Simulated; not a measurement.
Runs of the program on BaTiO3. The typed cell holds 10 atoms: a = 4.000 Å, b = 4.000 Å, c = 8.036 Å, α = 90.00°, β = 90.00°, γ = 90.00°.

```tsv
task	level	U	cell	k mesh	cutoff (eV)	points for each segment of the path	hubbard projectors	double counting	mesh quality	gap on the mesh (eV)	pressure (GPa)	relaxed volume (Å³/atom)	largest force (eV/Å)
band structure	LDA+U	Ti d U = 5 eV	as given	7 × 7 × 4	420	10	ortho-atomic (the default)	fll (the default)	not flagged	2.53	-6.2	-	1.27
band structure	r2SCAN+U	Ti d U = 1 eV	as given	7 × 7 × 4	500	10	ortho-atomic (the default)	fll (the default)	not flagged	2.51	0.2	-	1.08
single point	PBE	-	as given	2 × 2 × 1	420	-	-	-	coarse	1.75	(a)	-	(b)
relaxation of cell and atoms	RPBE+D3(BJ)	-	relaxed	7 × 7 × 4	420	-	-	-	not flagged	2.05	0.0	11.50	-
relaxation of cell and atoms	PBE+U	Ti d U = 1 eV	relaxed	7 × 7 × 4	420	-	ortho-atomic (the default)	fll (the default)	not flagged	2.41	0.0	13.36	-
```

Alike in all rows: potentials or basis built-in PAW; no spin polarisation; smearing fermi-dirac 0.05 eV.

Estimate the missing entries.

(a) 4.9; (b) 2.71.

Caveats: some runs use coarse meshes; spin-orbit coupling is left out, which moves the levels of the heavy elements; the PAW data sets come from PBE, with cores solved anew for the run's functional, which leaves a small shift of forces and pressure (some runs); forces of over 1 eV/Å show positions far from the minimum, so gaps and moduli don't describe the material at rest (some runs); the k mesh misses the band edges, so the gap on the mesh is wider than the one along the path (some runs); odd divisions of the mesh miss points on the zone boundary, where band edges often lie, so the gap on the mesh can be too wide (some runs); the plane-wave basis is chosen anew once the cell has moved, so the energies of steps on either side of that aren't comparable (some runs); the volume moved by -11 % from the deposited cell, more than functionals usually miss (some runs).

A k mesh can miss the band edges, and the runs leave out spin-orbit coupling on Ba.

Wall time of the runs with 10 atoms in the input: PBE single point, 0.64 s; LDA+U band structure, 54 s; r2SCAN+U band structure, 75 s; RPBE+D3(BJ) cell relaxation, 2.3 min; PBE+U cell relaxation, 4.3 min. They ran on 4 threads of Arm Neoverse V2. Launch command: `dft run input.yaml --threads 4 --pin off --max-ram 11264MiB --backend cpu --events-out ev --progress --plain --runs-dir out`. Each time covers all that its run computed. The hosts were shared with other jobs. The program was a development build.
